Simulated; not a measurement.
**Ionising neptunium step by step, Np to Np²³⁺**

An exercise on one series of results from a longer session: the logs are not shown, and one member is left open.

The numbers are computed with a radial shooting solver on a logarithmic mesh, Libxc functionals (non-relativistic Kohn-Sham, TPSS, spin-polarised, spherical densities, point nucleus; open shells are filled with parallel spins first), except any that are marked as measured or tabulated.

**Starting point**

| Quantity | Value |
| --- | --- |
| element | neptunium (Z = 93) |
| charges | 0 to 23 |
| first configuration | [Rn] 5f4 6d1 7s2 |
| last configuration | [Xe] 4f14 5d2 |

Outer shells as boxes (Hund's rule):

Np
```
[Rn] core
5f [↑ ][↑ ][↑ ][↑ ][  ][  ][  ]
6d [↑ ][  ][  ][  ][  ]
7s [↑↓]
```

Np²³⁺
```
[Xe] core
4f [↑↓][↑↓][↑↓][↑↓][↑↓][↑↓][↑↓]
5d [↑ ][↑ ][  ][  ][  ]
```

Set-up of the first run:

Settings of this run:

```text
Z 93
configuration [Rn] 5f4 6d1 7s2
relativity non-relativistic
functional tpss,tpss
spin polarised
nucleus point
```

Among the steps run: Np, [Rn] 5f4 6d1 7s2.

One of the session's tables, all rows but one given; the rest of the session is left out.

It belongs to the step «Np, [Rn] 5f4 6d1 7s2». Sizes of the orbitals, from the radial functions (bohr):

```
  level    <r>  outermost maximum (interpolated)  90 % within  nodes
  6p up  1.858                              1.65         2.67      4
6p down  1.882                              1.66         2.71      4
  5f up  1.243                             0.960         1.96      1
5f down  1.265                             0.959         2.02      1
  6d up  2.851                              2.20         4.46      3
  7s up      ?                                 ?            ?      ?
7s down  4.807                              4.18         6.98      6
6d down  3.059                              2.26         4.89      3
```

Q: Estimate the row for 7s up from the others.

As computed: <r>: 4.604; outermost maximum (interpolated): 4.01; 90 % within: 6.68; nodes: 6. In the column «<r>» it lies between 6d down (3.059) and 7s down (4.807).

To keep in mind: The value falls from Np to Np⁺, which no real series does: the configurations typed for these ions aren't both the lowest at this level. Relativity is left out here, which matters for elements this heavy. Open shells are spherical and high-spin; term and fine-structure splittings are not resolved.

Cost: 24 timed runs behind this needed 0.23 to 3.8 s of wall time each (median 0.24 s), on one thread (processor not recorded).
